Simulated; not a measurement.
**In3Sb: scans of the energy surface**

Aim: for In3Sb, break the symmetry and see whether a relaxation comes back.

Computed with an electronic-structure code (DFT PBEsol, scalar-relativistic, plane waves, PAW, unless a step's input says otherwise).

1 further run of the same task is left out (set aside as unsound or not needed).

### Step 1. The system as given

It takes space group Pm-3m (No. 221, cubic). Conventional cell: a = 4.724 Å, b = 4.724 Å, c = 4.724 Å, α = 90.00°, β = 90.00°, γ = 90.00°. In (site symmetry 4/mmm) has 8 In at 3.34 Å and 4 Sb at 3.34 Å as nearest neighbours. Around Sb (site symmetry m-3m) lie 12 In at 3.34 Å.

Coordinates:

```
In Sb
1.0
     4.72366    0.00000    0.00000
     0.00000    4.72366    0.00000
     0.00000    0.00000    4.72366
In Sb
3 1
Direct
  0.50000 0.50000 0.00000
  0.50000 0.00000 0.50000
  0.00000 0.50000 0.50000
  0.00000 0.00000 0.00000
```

It goes back to an entry of the Materials Project, which need not be the stable form.

This cell was relaxed beforehand with the same method: volume 26.35 Å³/atom, gap on the mesh none (metal).

### Step 2. The undisturbed cell

Input file input.yaml:

```yaml
crystal:
  lattice:
    - [4.7236633137, 0.0, 0.0]
    - [0.0, 4.7236633137, 0.0]
    - [0.0, 0.0, 4.7236633137]
  atoms:
    - { symbol: In, position: [0.5, 0.5, 0.0] }
    - { symbol: In, position: [0.5, 0.0, 0.5] }
    - { symbol: In, position: [0.0, 0.5, 0.5] }
    - { symbol: Sb, position: [0.0, 0.0, 0.0] }
basis:
  ecutwfc: 420
kpoints:
  mp_grid: { grid: [8, 8, 8] }
hamiltonian:
  xc: pbesol
scf:
  occupations: { method: gaussian, width: 0.15 }
output:
  forces: true
  stress: true
  eigenvalues: true
```

Run with:

```bash
$ dft run input.yaml --threads 2 --pin off --max-ram 5120MiB --backend cpu --events-out ev --progress --plain --runs-dir out
```

Log (excerpt; [...] marks lines left out):

```text
Warning: RAYON_NUM_THREADS=2 ignored (pool sized by the plan → 2); use --threads N
[...]
Pseudopotentials: kind: paw
Pseudopotential: In, paw, valence charge 13, recommended cutoff 420 eV (normal), In.paw
Pseudopotential: Sb, paw, valence charge 15, recommended cutoff 420 eV (normal), Sb.paw
Functional definition: PBEsol
[...]
Crystal: 4 atoms, lattice volume = 105.399 Å³
Basis set: ecut = 420 eV, 2103 PW (Γ), exchange–correlation on 64×64×64 points (8 copies of the dense FFT grid, shifted against one another)
Bands: 33, of which v1, the nominal top of the filled ones, is band 27 counted from 1 (26 counted from 0)
Symmetry: 48 space group operations
Space group: Pm-3m (ITA 221), of the structure as read, at distance tolerance 4.7e-5 Å
k-points: 35 of 512
[...]
SCF iter   1: F=—  HF=-22984.235400 eV  |F-HF|=—  |Δ(HF+E_count)|=         —  Δρ=2.95e-3  dr2=9.85e-3  ethr=1.77e-3  ⟨swp⟩=7.1  Hψ=4853  notcnv=0  defer=2
[...]
SCF iter   7: F=-22984.225757 eV  HF=-22984.225757 eV  |F-HF|=3.26e-8  |Δ(HF+E_count)|=   1.82e-7  Δρ=5.89e-6  dr2=4.19e-8  ethr=1.85e-10  ⟨swp⟩=7.1  Hψ=5202  notcnv=0
[...]
SCF converged after 7 iterations
Free energy (F): -22984.225757 eV
[...]
E sigma→0 (E₀):  -22984.212750 eV
Entropy (-TS):   -0.026014 eV (-6.503 meV/atom)
Fermi energy:    10.357908 eV
[...]
--- Forces (eV/Å), atoms counted from 1 ---
  atom   1  In     0.00000000    -0.00000000     0.00000000
  atom   2  In     0.00000000    -0.00000000    -0.00000000
  atom   3  In     0.00000000     0.00000000    -0.00000000
  atom   4  Sb    -0.00000000     0.00000000     0.00000000
[...]
--- Stress (GPa, compression-positive) ---
       -0.144902      -0.000000       0.000000
        0.000000      -0.144902       0.000000
        0.000000       0.000000      -0.144902
  P = ⅓ Tr σ = -0.1449 GPa (-1.449 kbar)
--- Band table (eV; the first three rows and the last of 35) ---
[...]
```

Run time: 1.8 s. Hardware: 2 threads of Intel Xeon Platinum 8488C (Sapphire Rapids), shared host; peak memory 0.48 GiB.

The reference gives a free energy of -22984.2258 eV, pressure -0.14 GPa, largest force 0.000 eV/Å and gap on the mesh none (metal).

### Step 3. The disturbance

All In atoms moved 0.04 Å in one direction. Displacements in the unstrained cell, with the mean shift removed:

| atom | ux (Å) | uy (Å) | uz (Å) |
| --- | --- | --- | --- |
| In1 | 0.003 | -0.008 | -0.006 |
| In2 | 0.003 | -0.008 | -0.006 |
| In3 | 0.003 | -0.008 | -0.006 |
| Sb4 | -0.010 | 0.023 | 0.017 |

### Step 4. Single point of the disturbed structure

Input file input.yaml:

```yaml
crystal:
  lattice:
    - [4.7236633137, 0.0, 0.0]
    - [0.0, 4.7236633137, 0.0]
    - [0.0, 0.0, 4.7236633137]
  atoms:
    - { symbol: In, position: [0.5006819196, 0.498406782, -0.0012158682] }
    - { symbol: In, position: [0.5006819196, -0.001593218, 0.4987841318] }
    - { symbol: In, position: [0.0006819196, 0.498406782, 0.4987841318] }
    - { symbol: Sb, position: [-0.0020457587, 0.0047796539, 0.0036476046] }
basis:
  ecutwfc: 420
kpoints:
  mp_grid: { grid: [8, 8, 8] }
hamiltonian:
  xc: pbesol
scf:
  occupations: { method: gaussian, width: 0.15 }
output:
  forces: true
  stress: true
  eigenvalues: true
```

Run with:

```bash
$ dft run input.yaml --threads 2 --pin off --max-ram 5120MiB --backend cpu --events-out ev --progress --plain --runs-dir out
```

Log (excerpt; [...] marks lines left out):

```text
Warning: RAYON_NUM_THREADS=2 ignored (pool sized by the plan → 2); use --threads N
[...]
[... 4 set-up lines as earlier in the session ...]
[...]
Crystal: 4 atoms, lattice volume = 105.399 Å³
Basis set: ecut = 420 eV, 2103 PW (Γ), exchange–correlation on 64×64×64 points (8 copies of the dense FFT grid, shifted against one another)
Bands: 33, of which v1, the nominal top of the filled ones, is band 27 counted from 1 (26 counted from 0)
Symmetry: 1 space group operations
Space group: P1 (ITA 1), of the structure as read, at distance tolerance 4.7e-5 Å
k-points: 260 of 512 (time reversal used)
[...]
SCF iter   1: F=—  HF=-22984.234861 eV  |F-HF|=—  |Δ(HF+E_count)|=         —  Δρ=2.94e-3  dr2=9.73e-3  ethr=1.77e-3  ⟨swp⟩=6.9  Hψ=35929  notcnv=0  defer=6
[...]
SCF iter   7: F=-22984.225123 eV  HF=-22984.225124 eV  |F-HF|=3.37e-8  |Δ(HF+E_count)|=   1.91e-7  Δρ=5.99e-6  dr2=4.35e-8  ethr=1.85e-10  ⟨swp⟩=7.0  Hψ=38246  notcnv=0
[...]
SCF converged after 7 iterations
Free energy (F): -22984.225123 eV
[...]
E sigma→0 (E₀):  -22984.212071 eV
Entropy (-TS):   -0.026106 eV (-6.526 meV/atom)
Fermi energy:    10.357698 eV
[...]
--- Forces (eV/Å), atoms counted from 1 ---
  atom   1  In    -0.01147160     0.02672918    -0.02259858
  atom   2  In    -0.01144962    -0.02959647     0.02038780
  atom   3  In     0.01268066     0.02677841     0.02046455
  atom   4  Sb     0.01024056    -0.02391108    -0.01825376
[...]
--- Stress (GPa, compression-positive) ---
       -0.134641      -0.002152      -0.001638
       -0.002152      -0.134052       0.003846
       -0.001638       0.003846      -0.134351
  P = ⅓ Tr σ = -0.1343 GPa (-1.343 kbar)
--- Band table (eV; the first three rows and the last of 260) ---
[...]
```

Run time: 18 s. Hardware: 2 threads of Intel Xeon Platinum 8488C (Sapphire Rapids), shared host; peak memory 0.91 GiB.

### Step 5. Relaxing from there

input.yaml: that of step 4 with these lines changed.

```diff
@@ -22 +22,6 @@
   eigenvalues: true
+relax:
+  adjacent_minimum: "off"
+  f_tol: 0.01
+  max_steps: 80
+  cell: { stress_tol: 0.1 }
```

Run with:

```bash
$ dft run input.yaml --threads 2 --pin off --max-ram 5120MiB --backend cpu --events-out ev --progress --plain --runs-dir out
```

Log (excerpt; [...] marks lines left out):

```text
Warning: RAYON_NUM_THREADS=2 ignored (pool sized by the plan → 2); use --threads N
[...]
[... 4 set-up lines as earlier in the session ...]
[...]
Crystal: 4 atoms, lattice volume = 105.399 Å³
Basis set: ecut = 420 eV, 2103 PW (Γ), exchange–correlation on 64×64×64 points (8 copies of the dense FFT grid, shifted against one another)
Bands: 33, of which v1, the nominal top of the filled ones, is band 27 counted from 1 (26 counted from 0)
[... 2 set-up lines as earlier in the session ...]
k-points: 260 of 512 (time reversal used)
[...]
        0.018829       0.000436       0.000334
        0.000436       0.019912      -0.000774
        0.000334      -0.000774       0.019350
  P = ⅓ Tr σ = 0.0194 GPa (0.194 kbar)
--- Band table (eV; the first three rows and the last of 260) ---
[...]
--- Relaxed structure (2 steps of the walk, 2 accepted, 1 SCFs on fresh bases) ---
  F+E_penalty+E_count = -22984.22580769 eV   max|allowed force component| = 7.017e-3 eV/Å   (the final SCF, on the basis selected at the relaxed cell)
  cell:  # Å, volume = 105.0345 Å³
    - [4.718175747580684, -9.240813183239533e-5, -7.063549537084951e-5]
    - [-9.240813183239533e-5, 4.718246661111386, 0.00016424643463268637]
    - [-7.063549537084951e-5, 0.00016424643463268637, 4.718210012978278]
  atoms:
    - { symbol: In, position: [0.5002428246110465, 0.49943006310978205, -0.002134898292591682] }
    - { symbol: In, position: [0.5002438193380848, -0.0027966171304045382, 0.4995643280917662] }
    - { symbol: In, position: [0.0011976707631641454, 0.4994322212020528, 0.49956774836698503] }
    - { symbol: Sb, position: [-0.0016843146122952886, 0.0039343327185696626, 0.0030028218338405415] }
```

It took 56 s on 2 threads of Intel Xeon Platinum 8488C (Sapphire Rapids), shared host; peak memory 0.95 GiB.

The steps of the relaxation:

```csv
step,E - E(step 1) (eV/cell),largest force component (eV/Å),pressure (GPa),volume (Å³)
1,0.0000,0.0296,-0.13,105.40
2,-0.0008,0.0070,0.02,105.03
3,-0.0007,0.0070,0.02,105.03
```

Step 1 is the start. Step 3 repeats the geometry before it on a plane-wave basis chosen anew for that cell, so its energy need not be comparable with the rows above.

|  | before | after | change |
| --- | --- | --- | --- |
| a (Å) | 4.724 | 4.718 | -0.1 % |
| b (Å) | 4.724 | 4.718 | -0.1 % |
| c (Å) | 4.724 | 4.718 | -0.1 % |
| volume (Å³/atom) | 26.35 | 26.26 | -0.3 % |
| shortest distance (Å) | 3.303 | 3.310 | +0.2 % |
| space group (0.01 Å) | P1 | Cm | changed |

### Step 6. Breaking the symmetry

Atom 4 moved 0.30 Å. Displacements in the unstrained cell, with the mean shift removed:

```
atom  ux (Å)  uy (Å)  uz (Å)
 In1  -0.042  -0.031  -0.053
 In2  -0.042  -0.031  -0.053
 In3  -0.042  -0.031  -0.053
 Sb4   0.127   0.094   0.160
```

### Step 7. Single point of the disturbed structure

Input file input.yaml:

```yaml
crystal:
  lattice:
    - [4.7236633137, 0.0, 0.0]
    - [0.0, 4.7236633137, 0.0]
    - [0.0, 0.0, 4.7236633137]
  atoms:
    - { symbol: In, position: [0.491049646, 0.4933369061, -0.0112955562] }
    - { symbol: In, position: [0.491049646, -0.0066630939, 0.4887044438] }
    - { symbol: In, position: [-0.008950354, 0.4933369061, 0.4887044438] }
    - { symbol: Sb, position: [0.0268510621, 0.0199892816, 0.0338866686] }
basis:
  ecutwfc: 420
kpoints:
  mp_grid: { grid: [8, 8, 8] }
hamiltonian:
  xc: pbesol
scf:
  occupations: { method: gaussian, width: 0.15 }
output:
  forces: true
  stress: true
  eigenvalues: true
```

Run with:

```bash
$ dft run input.yaml --threads 2 --pin off --max-ram 5120MiB --backend cpu --events-out ev --progress --plain --runs-dir out
```

Log (excerpt; [...] marks lines left out):

```text
Warning: RAYON_NUM_THREADS=2 ignored (pool sized by the plan → 2); use --threads N
[...]
[... 4 set-up lines as earlier in the session ...]
[...]
Crystal: 4 atoms, lattice volume = 105.399 Å³
Basis set: ecut = 420 eV, 2103 PW (Γ), exchange–correlation on 64×64×64 points (8 copies of the dense FFT grid, shifted against one another)
Bands: 33, of which v1, the nominal top of the filled ones, is band 27 counted from 1 (26 counted from 0)
[... 2 set-up lines as earlier in the session ...]
k-points: 260 of 512 (time reversal used)
[...]
SCF iter   1: F=—  HF=-22984.193440 eV  |F-HF|=—  |Δ(HF+E_count)|=         —  Δρ=2.85e-3  dr2=7.42e-3  ethr=1.77e-3  ⟨swp⟩=7.0  Hψ=36163  notcnv=0  defer=11
[...]
SCF iter   7: F=-22984.184309 eV  HF=-22984.184309 eV  |F-HF|=9.01e-9  |Δ(HF+E_count)|=   9.70e-8  Δρ=2.94e-6  dr2=1.55e-8  ethr=1.85e-10  ⟨swp⟩=8.8  Hψ=37611  notcnv=0
[...]
SCF converged after 7 iterations
Free energy (F): -22984.184309 eV
[...]
E sigma→0 (E₀):  -22984.170205 eV
Entropy (-TS):   -0.028207 eV (-7.052 meV/atom)
Fermi energy:    10.351238 eV
[...]
--- Forces (eV/Å), atoms counted from 1 ---
  atom   1  In     0.16469015     0.12871993    -0.21935490
  atom   2  In     0.19579198    -0.13361238     0.23253368
  atom   3  In    -0.17690484     0.14176916     0.21554721
  atom   4  Sb    -0.18358035    -0.13687886    -0.22873058
[...]
--- Stress (GPa, compression-positive) ---
        0.446818       0.081505       0.170863
        0.081505       0.426973       0.116852
        0.170863       0.116852       0.473351
  P = ⅓ Tr σ = 0.4490 GPa (4.490 kbar)
--- Band table (eV; the first three rows and the last of 260) ---
[...]
```

It took 17 s on 2 threads of Intel Xeon Platinum 8488C (Sapphire Rapids), shared host; peak memory 0.89 GiB.

(Continued in part 2 of 2.)
